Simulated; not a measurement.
# MnPt3: tests of the settings, part 2 of 4

The task, for MnPt3: sweep the smearing width on a coarse mesh.

DFT r2SCAN, scalar-relativistic, plane waves, PAW.

### Step 4. Smearing width on a coarse mesh: Gaussian 0.05 eV

input.yaml

```yaml
crystal:
  lattice:
    - [3.897, 0.0, 0.0]
    - [0.0, 3.897, 0.0]
    - [0.0, 0.0, 3.897]
  atoms:
    - { symbol: Mn, position: [0.0, 0.0, 0.0], spin: 4.44 }
    - { symbol: Pt, position: [0.0, 0.5, 0.5], spin: 0.21 }
    - { symbol: Pt, position: [0.5, 0.0, 0.5], spin: 0.21 }
    - { symbol: Pt, position: [0.5, 0.5, 0.0], spin: 0.21 }
basis:
  ecutwfc: 500
kpoints:
  mp_grid: { grid: [6, 6, 6] }
hamiltonian:
  xc: r2scan
scf:
  occupations: { method: gaussian, width: 0.05 }
output:
  forces: true
  stress: true
  eigenvalues: true
  populations: true
magnetization:
  spin_polarized: true
```

Command:

```console
> dft run input.yaml --threads 1 --pin off --max-ram 2560MiB --backend cpu --events-out ev --progress --plain --runs-dir out
```

The program printed:

```text
Warning: RAYON_NUM_THREADS=1 ignored (pool sized by the plan → 1); use --threads N
Engine: dft, aarch64-unknown-linux-gnu
Pseudopotentials: kind: paw
Pseudopotential: Mn, paw, valence charge 15, recommended cutoff 500 eV (meta_gga), Mn.paw
Pseudopotential: Pt, paw, valence charge 18, recommended cutoff 500 eV (meta_gga), Pt.paw
Functional definition: r2SCAN
  parameter k0 = 0.174
  parameter k1 = 0.065
  parameter a1 = 4.9479
  exchange = r2scan_x(k0 = k0, k1 = k1, a1 = a1)
  correlation = r2scan_c
Crystal: 4 atoms, lattice volume = 59.182 Å³
Basis set: ecut = 500 eV, 1503 PW (Γ), exchange–correlation on 120×120×120 points (64 copies of the dense FFT grid, shifted against one another)
Bands: 45, of which v1, the nominal top of the filled ones, is band 35 counted from 1 (34 counted from 0)
Symmetry: 48 space group operations
Space group: Pm-3m (ITA 221), of the structure as read, at distance tolerance 3.9e-5 Å
Magnetic group: BNS 221.92 (UNI 1594), of the structure as read, at distance tolerance 3.9e-5 Å
k-points: 20 of 216
Non-local potential: Mn, projectors of the file, l = 0: 3, l = 1: 2, l = 2: 3, l = 3: 1
Non-local potential: Pt, projectors of the file, l = 0: 3, l = 1: 2, l = 2: 2, l = 3: 1
PAW form: soft (Blöchl's): semilocal exchange-correlation on the pseudo side does not see the compensation charge
PAW frozen core: Mn, regenerated for the run's functional (the file was generated under x = pbe(κ = 0.804, μ = 0.2195149727645171), c = pbe(β = 0.06672455060314922))
PAW frozen core: Pt, regenerated for the run's functional (the file was generated under x = pbe(κ = 0.804, μ = 0.2195149727645171), c = pbe(β = 0.06672455060314922))
PAW one-centre angular grid: Mn, 590 points (default); XC on 160 Gauss nodes
PAW one-centre angular grid: Pt, 590 points (default); XC on 160 Gauss nodes
Initial density: superposition of atomic densities (chi_scale 0.1, normalization cell, long waves kept (reshape's long-wave potential 0.00 eV rms))
Starting moments: Σ|m| = 5.07 μB on 4 of 4 sites
Initial wavefunctions: pseudopotential atomic-orbital guess
Functional: x = r2scan, c = r2scan; τ floored in thin density (d = 2e-4 eV/Å³)
SCF iter   1: F=—  HF=-41517.095158 eV  |F-HF|=—  |Δ(HF+E_count)|=         —  Δρ=6.94e-2 (↑6.94e-2 ↓6.29e-2)  dr2=1.34e1  dr2_τ=9.59e-2  dr2_m=8.50e-2  M=4.691 μB ∫|m|=4.781 μB  β_m=1.00  ethr=3.10e-3  ⟨swp⟩=6.0  Hψ=6115  notcnv=0  defer=2
Mixer restart at iter 1: flushing history
preconditioner: auto → Kerker (q_TF=auto, 2.799 Å⁻¹)  [metal: Δε(μ)=0.037 eV  Ē_g=9.884 eV  σ=0.050 eV  W_gap=0.38  n_scr=26 (ndim 8)  ℏωp=29.4 eV  f_vac=0.000  D(μ)=3.72/eV (n_scr^D=32)]
spin=Collinear: Kerker preconditioning applied to the charge; magnetization (m = ρ↑ − ρ↓) channel mixes plain (no charge-response kernel on spin).
SCF iter   2: F=—  HF=-41516.799848 eV  |F-HF|=—  |Δ(HF+E_count)|=   2.95e-1  Δρ=4.34e-2 (↑3.80e-2 ↓4.34e-2)  dr2=5.87e0  dr2_τ=3.14e-2  dr2_m=7.06e-3  M=4.575 μB ∫|m|=4.812 μB  β_m=1.00  ethr=3.10e-3  ⟨swp⟩=2.8  Hψ=3348  notcnv=0  defer=153  κ⁻¹=1.0e0(r=1)
SCF iter   3: F=—  HF=-41516.402737 eV  |F-HF|=—  |Δ(HF+E_count)|=   3.97e-1  Δρ=1.59e-2 (↑1.59e-2 ↓1.27e-2)  dr2=5.13e-1  dr2_τ=4.79e-3  dr2_m=5.71e-3  M=4.505 μB ∫|m|=4.881 μB  β_m=1.00  ethr=3.10e-3  ⟨swp⟩=3.0  Hψ=3136  notcnv=0  defer=153  κ⁻¹=4.0e-2(r=2)
SCF iter   4: F=—  HF=-41516.270140 eV  |F-HF|=—  |Δ(HF+E_count)|=   1.33e-1  Δρ=1.15e-2 (↑9.26e-3 ↓1.15e-2)  dr2=1.76e-1  dr2_τ=4.84e-3  dr2_m=2.50e-3  M=4.573 μB ∫|m|=4.933 μB  β_m=1.00  ethr=7.43e-4  ⟨swp⟩=2.5  Hψ=2752  notcnv=0  defer=144  κ⁻¹=7.8e-3(r=3)
SCF iter   5: F=—  HF=-41516.344842 eV  |F-HF|=—  |Δ(HF+E_count)|=         —  Δρ=5.65e-3 (↑5.65e-3 ↓4.63e-3)  dr2=3.81e-2  dr2_τ=1.02e-3  dr2_m=3.51e-3  M=4.757 μB ∫|m|=5.108 μB  β_m=1.00  ethr=2.54e-4  ⟨swp⟩=2.3  Hψ=3177  notcnv=0  defer=144
Mixer restart at iter 5: flushing history
SCF iter   6: F=—  HF=-41516.361453 eV  |F-HF|=—  |Δ(HF+E_count)|=   1.66e-2  Δρ=4.11e-3 (↑4.11e-3 ↓3.73e-3)  dr2=2.46e-2  dr2_τ=4.75e-4  dr2_m=5.13e-4  M=4.788 μB ∫|m|=5.157 μB  β_m=1.00  ethr=5.52e-5  ⟨swp⟩=1.3  Hψ=1817  notcnv=0  defer=144  κ⁻¹=1.0e0(r=1)
SCF iter   7: F=—  HF=-41516.381654 eV  |F-HF|=—  |Δ(HF+E_count)|=   2.02e-2  Δρ=2.83e-3 (↑2.02e-3 ↓2.83e-3)  dr2=9.25e-3  dr2_τ=2.04e-4  dr2_m=4.15e-4  M=4.803 μB ∫|m|=5.191 μB  β_m=1.00  ethr=3.57e-5  ⟨swp⟩=2.3  Hψ=2836  notcnv=0  defer=144  κ⁻¹=3.7e-2(r=2)
SCF iter   8: F=—  HF=-41516.389577 eV  |F-HF|=—  |Δ(HF+E_count)|=   7.92e-3  Δρ=8.62e-4 (↑7.73e-4 ↓8.62e-4)  dr2=1.17e-3  dr2_τ=2.43e-5  dr2_m=1.13e-4  M=4.776 μB ∫|m|=5.146 μB  β_m=1.00  ethr=1.34e-5  ⟨swp⟩=2.0  Hψ=2976  notcnv=0  defer=144  κ⁻¹=9.7e-3(r=3)
SCF iter   9: F=—  HF=-41516.390036 eV  |F-HF|=—  |Δ(HF+E_count)|=   4.59e-4  Δρ=5.43e-4 (↑5.43e-4 ↓4.96e-4)  dr2=4.66e-4  dr2_τ=7.97e-6  dr2_m=1.40e-5  M=4.780 μB ∫|m|=5.148 μB  β_m=1.00  ethr=1.69e-6  ⟨swp⟩=2.3  Hψ=2589  notcnv=0  defer=144  κ⁻¹=4.2e-3(r=4)
SCF iter  10: F=—  HF=-41516.390215 eV  |F-HF|=—  |Δ(HF+E_count)|=   1.79e-4  Δρ=3.91e-4 (↑3.84e-4 ↓3.91e-4)  dr2=1.36e-4  dr2_τ=6.33e-6  dr2_m=3.25e-5  M=4.785 μB ∫|m|=5.155 μB  β_m=1.00  ethr=6.75e-7  ⟨swp⟩=2.0  Hψ=3181  notcnv=0  defer=144  κ⁻¹=2.2e-3(r=5)
SCF iter  11: F=—  HF=-41516.390369 eV  |F-HF|=—  |Δ(HF+E_count)|=   1.54e-4  Δρ=2.08e-4 (↑1.81e-4 ↓2.08e-4)  dr2=5.92e-5  dr2_τ=6.19e-7  dr2_m=1.24e-6  M=4.794 μB ∫|m|=5.168 μB  β_m=1.00  ethr=1.97e-7  ⟨swp⟩=2.0  Hψ=3116  notcnv=0  defer=144  κ⁻¹=5.8e-4(r=6)
SCF iter  12: F=—  HF=-41516.390386 eV  |F-HF|=—  |Δ(HF+E_count)|=   1.73e-5  Δρ=2.03e-4 (↑2.03e-4 ↓1.37e-4)  dr2=2.33e-5  dr2_τ=1.28e-6  dr2_m=1.04e-5  M=4.796 μB ∫|m|=5.171 μB  β_m=1.00  ethr=8.58e-8  ⟨swp⟩=2.0  Hψ=2781  notcnv=0  defer=144  κ⁻¹=1.0e-4(r=7)
SCF iter  13: F=—  HF=-41516.390431 eV  |F-HF|=—  |Δ(HF+E_count)|=   4.52e-5  Δρ=1.35e-4 (↑1.35e-4 ↓1.29e-4)  dr2=6.67e-6  dr2_τ=8.40e-7  dr2_m=7.85e-6  M=4.793 μB ∫|m|=5.167 μB  β_m=1.00  ethr=3.38e-8  ⟨swp⟩=2.0  Hψ=3049  notcnv=0  defer=144  κ⁻¹=7.9e-5(r=8)
SCF iter  14: F=—  HF=-41516.390427 eV  |F-HF|=—  |Δ(HF+E_count)|=   4.85e-6  Δρ=4.33e-5 (↑4.25e-5 ↓4.33e-5)  dr2=1.38e-6  dr2_τ=5.95e-8  dr2_m=2.56e-7  M=4.792 μB ∫|m|=5.165 μB  β_m=1.00  ethr=9.67e-9  ⟨swp⟩=2.0  Hψ=3189  notcnv=0  defer=144  κ⁻¹=2.1e-5(r=8)
SCF iter  15: F=—  HF=-41516.390423 eV  |F-HF|=—  |Δ(HF+E_count)|=   3.49e-6  Δρ=2.44e-5 (↑2.26e-5 ↓2.44e-5)  dr2=6.12e-7  dr2_τ=2.17e-8  dr2_m=9.52e-8  M=4.793 μB ∫|m|=5.165 μB  β_m=1.00  ethr=2.00e-9  ⟨swp⟩=2.0  Hψ=2764  notcnv=0  defer=144  κ⁻¹=3.5e-5(r=8)
SCF iter  16: F=—  HF=-41516.390424 eV  |F-HF|=—  |Δ(HF+E_count)|=   1.03e-6  Δρ=9.79e-6 (↑9.79e-6 ↓9.78e-6)  dr2=8.65e-8  dr2_τ=2.48e-9  dr2_m=5.75e-9  M=4.793 μB ∫|m|=5.166 μB  β_m=1.00  ethr=8.86e-10  ⟨swp⟩=2.0  Hψ=3167  notcnv=0  defer=144  κ⁻¹=5.7e-5(r=8)
SCF iter  17: F=—  HF=-41516.390424 eV  |F-HF|=—  |Δ(HF+E_count)|=   9.77e-8  Δρ=8.00e-6 (↑8.00e-6 ↓7.43e-6)  dr2=1.23e-7  dr2_τ=1.08e-9  dr2_m=3.93e-9  M=4.793 μB ∫|m|=5.166 μB  β_m=1.00  ethr=1.25e-10  ⟨swp⟩=2.0  Hψ=3030  notcnv=0  defer=144  κ⁻¹=2.0e-5(r=8)
SCF iter  18: F=-41516.390424 eV  HF=-41516.390424 eV  |F-HF|=7.57e-9  |Δ(HF+E_count)|=   4.63e-8  Δρ=2.55e-6 (↑1.80e-6 ↓2.55e-6)  dr2=6.38e-9  dr2_τ=1.66e-10  dr2_m=9.33e-10  M=4.793 μB ∫|m|=5.166 μB  ethr=1.25e-10  ⟨swp⟩=8.7  Hψ=7713  notcnv=0
SCF 1 converged in 18 iterations: F = -41516.390424 eV  dr2 = 6.38e-9
this state was not tested for a lower state beside it, because the mixer in use, unlike msr1, does not test its closes by its own steps (another_mixer; see scf.mixing.algorithm and scf.lower_state_search)
SCF converged after 18 iterations
Magnetization: 4.7931 μB (36.8966 up, 32.1034 down)
Absolute magnetization: 5.1684 μB (∫|ρ↑−ρ↓|, with the PAW one-centre terms)
Spin contamination: 0.2778 ħ² per cell (⟨S²⟩ above its minimum at these occupations)
Per-site moments (μB) at R_I (Å): [(4.043433747749731, 1.1366829895921402), (0.27291732779423206, 1.1366829895921402), (0.27291732779423267, 1.1366829895921402), (0.2729173277942327, 1.1366829895921402)]
Free energy (F): -41516.390424 eV
Harris-Foulkes:  -41516.390424 eV  (|F-HF|=7.57e-9)
Internal energy: -41516.387939 eV  (E = F + TS)
E sigma→0 (E₀):  -41516.389182 eV
Entropy (-TS):   -0.002485 eV (-0.621 meV/atom)
Fermi energy:    21.309915 eV
--- Per-component energies (eV) ---
  E_band       = -699.441799
  E_kinetic    = 2216.813657
  E_local      = -6266.176636  (includes V_loc(G=0)·N_el)
  E_nonlocal   = 855.117660
  E_hartree    = 2405.054884
  E_xc         = -860.880304
  E_vxc        = -1175.785475  (∫ρ·V_xc dr)
  E_paw        = -29755.008340  (= ΣΔE_a)
  E_vpaw       = -1215.740442  (= ΣTr[D̂ρ^β])
  E_aug_tail   = 0.000481  (compensation charges beyond the density's cutoff)
  E_vtau       = 76.222446  (kinetic-family band-sum trace: ∫τ·v_τ [+ j·A + Jᵃ·Aᵃ] dr)
  E_ewald      = -10110.331814
  E_core_change = -0.977526  (= ΣΔE_core)
  E_smearing   = -0.002485  (= −TS)
  E_closure    = 0.000000  (closes the sum)
  Σ components = -41516.390424   (vs F -41516.390424, Δ=0.00e0)
--- Forces (eV/Å), atoms counted from 1 ---
  atom   1  Mn     0.00000000    -0.00000000     0.00000000
  atom   2  Pt     0.00000000    -0.00000000     0.00000000
  atom   3  Pt     0.00000000    -0.00000000     0.00000000
  atom   4  Pt     0.00000000    -0.00000000     0.00000000
  max |Σ_I F_I| component: 3.60e-28 eV/Å
--- Stress (GPa, compression-positive) ---
        2.452384       0.000000       0.000000
        0.000000       2.452384       0.000000
        0.000000       0.000000       2.452384
  P = ⅓ Tr σ = 2.4524 GPa (24.524 kbar)
--- Band table (eV; the first three rows and the last of 40) ---
  k-point 0 ↑: bands = ["-79.2807", "-79.2393", "-79.2393", "-63.4193", "-33.1176", "-33.1176", "-33.1176", "-32.8531", "-32.8531", "-32.8531", "-32.7493", "-32.7493", "-32.7493", "-30.8901", "-30.8901", "-30.8901", "11.2806", "14.0983", "14.6094", "14.6094", "14.8132", "14.8132", "14.8132", "17.6282", "17.6282", "17.6282", "19.3019", "19.3019", "20.6690", "20.6690", "20.7311", "20.7311", "20.7311", "21.2941", "21.8004", "21.8004", "21.8004", "23.2620", "23.2620", "23.2620", "30.0915", "30.0915", "31.9319", "32.9439", "32.9439"]
  k-point 1 ↑: bands = ["-79.2783", "-79.2417", "-79.2393", "-63.4193", "-33.1038", "-33.1038", "-33.0938", "-32.8573", "-32.8573", "-32.8541", "-32.7740", "-32.7584", "-32.7584", "-30.8927", "-30.8912", "-30.8912", "11.6540", "14.3336", "14.7266", "14.8950", "14.9502", "15.0358", "15.0358", "17.4247", "17.7868", "17.7868", "19.1114", "19.3653", "19.8521", "19.8521", "20.3106", "20.5421", "20.7223", "20.9358", "20.9358", "20.9889", "21.7113", "21.8013", "24.8414", "24.8414", "29.9017", "30.2264", "32.8847", "32.8847", "33.0770"]
  k-point 2 ↑: bands = ["-79.2720", "-79.2480", "-79.2392", "-63.4193", "-33.0715", "-33.0715", "-33.0292", "-32.8719", "-32.8719", "-32.8561", "-32.8407", "-32.7753", "-32.7753", "-30.8978", "-30.8932", "-30.8932", "12.6776", "14.7597", "15.0350", "15.3161", "15.6177", "15.6885", "15.6885", "16.9275", "18.1600", "18.1600", "18.3464", "18.3464", "18.6336", "19.2820", "19.4967", "19.5757", "19.9237", "19.9735", "19.9735", "20.5599", "20.7072", "21.8031", "27.1540", "27.1540", "29.5139", "29.5509", "31.5902", "31.5902", "32.4194"]
  k-point 19 ↓: bands = ["-79.0238", "-79.0238", "-79.0238", "-57.7284", "-32.9589", "-32.7677", "-32.7677", "-32.7677", "-32.4856", "-32.4856", "-32.4438", "-32.4438", "-32.4438", "-25.2337", "-25.2337", "-25.2337", "14.4647", "14.4647", "14.4647", "14.5269", "17.5033", "17.5033", "17.5033", "18.4470", "18.4470", "18.4470", "19.2810", "19.2810", "20.9666", "20.9666", "20.9666", "21.0430", "21.7713", "21.7713", "21.7713", "23.9750", "23.9750", "23.9750", "24.5556", "24.5556", "27.9011", "27.9011", "27.9011", "30.5849", "36.8827"]
--- Löwdin populations: 4 sites ---
  site symbol       q [e]    m [muB]
     0     Mn     14.3412     4.1222
     1     Pt     18.0010     0.2612
     2     Pt     18.0010     0.2612
     3     Pt     18.0010     0.2612
  spilling = 0.009503 (of n_electrons = 69.000000)
```

Run time: 29 s. Hardware: 1 thread of Arm Neoverse V2, shared host; peak memory 0.53 GiB.

Read-out: -10379.0973 eV/atom at zero smearing, pressure 2.45 GPa and no gap on the mesh. Site moments in spheres: Mn +4.04, Pt +0.27 (×3) μB; cell moment 4.79 μB. The log warns that the state wasn't tested for a lower one.

[end of part 2 of 4]
